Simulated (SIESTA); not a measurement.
The system is CuO2.

```
CELL_PARAMETERS angstrom
1.41261 -5.21075 0.00000
1.41261 5.21075 0.00000
0.00000 0.00000 4.34342
ATOMIC_POSITIONS crystal
Cu 0.16725 0.83275 0.75000
Cu 0.83275 0.16725 0.25000
O 0.78897 0.21103 0.75000
O 0.21103 0.78897 0.25000
O 0.55149 0.44851 0.75000
O 0.44851 0.55149 0.25000
```

The cell comes from a database or a generator and needn't be the stable form of this composition.

Base run:

| Property | Result |
| --- | --- |
| Program | SIESTA 5.4.2 |
| Functional | PBE |
| Potentials or basis | PseudoDojo 0.4 standard (PBE files) |
| Basis | DZP (energy shift 0.003 Ry; two zetas on semicore shells) |
| Grid cutoff | 800 Ry |
| Energy shift | 0.003 Ry |
| k mesh | 10 × 10 × 6 |
| Occupations | fermi-dirac, width 0.05 eV |
| Spin | no spin polarisation |

Its results: band gap on the k mesh none (metal or under the smearing width); pressure 0.3 GPa; largest force 0.388 eV/Å.

The run is repeated on the same cell with these changes: functional from PBE to PBEsol; potentials or basis from PseudoDojo 0.4 standard (PBE files) to PseudoDojo 0.4 standard (PBEsol files). What comes out?

Band gap on the k mesh none (metal or under the smearing width); pressure -6.9 GPa; largest force 0.196 eV/Å.

Caveats: short orbitals over semicore shells can move pressures by several GPa; the basis of atomic orbitals isn't converged, which shifts pressures, moduli and gaps; the run has no spin polarisation; semilocal functionals often make such compounds metallic where correlation or magnetic order opens a gap, which also shifts bond lengths.

Not every run made on this cell is shown here.

Wall times with 6 atoms in the input: PBEsol band structure, 4.2 min on one thread of Arm Neoverse V1; PBE single point, 8.2 min on one thread of AMD EPYC 7R43 (Zen 3). Launch command of the longer: `siesta < CuO2.fdf > CuO2.out 2>&1`. Each time covers all that its run computed. The hosts were shared, so the times are rough.
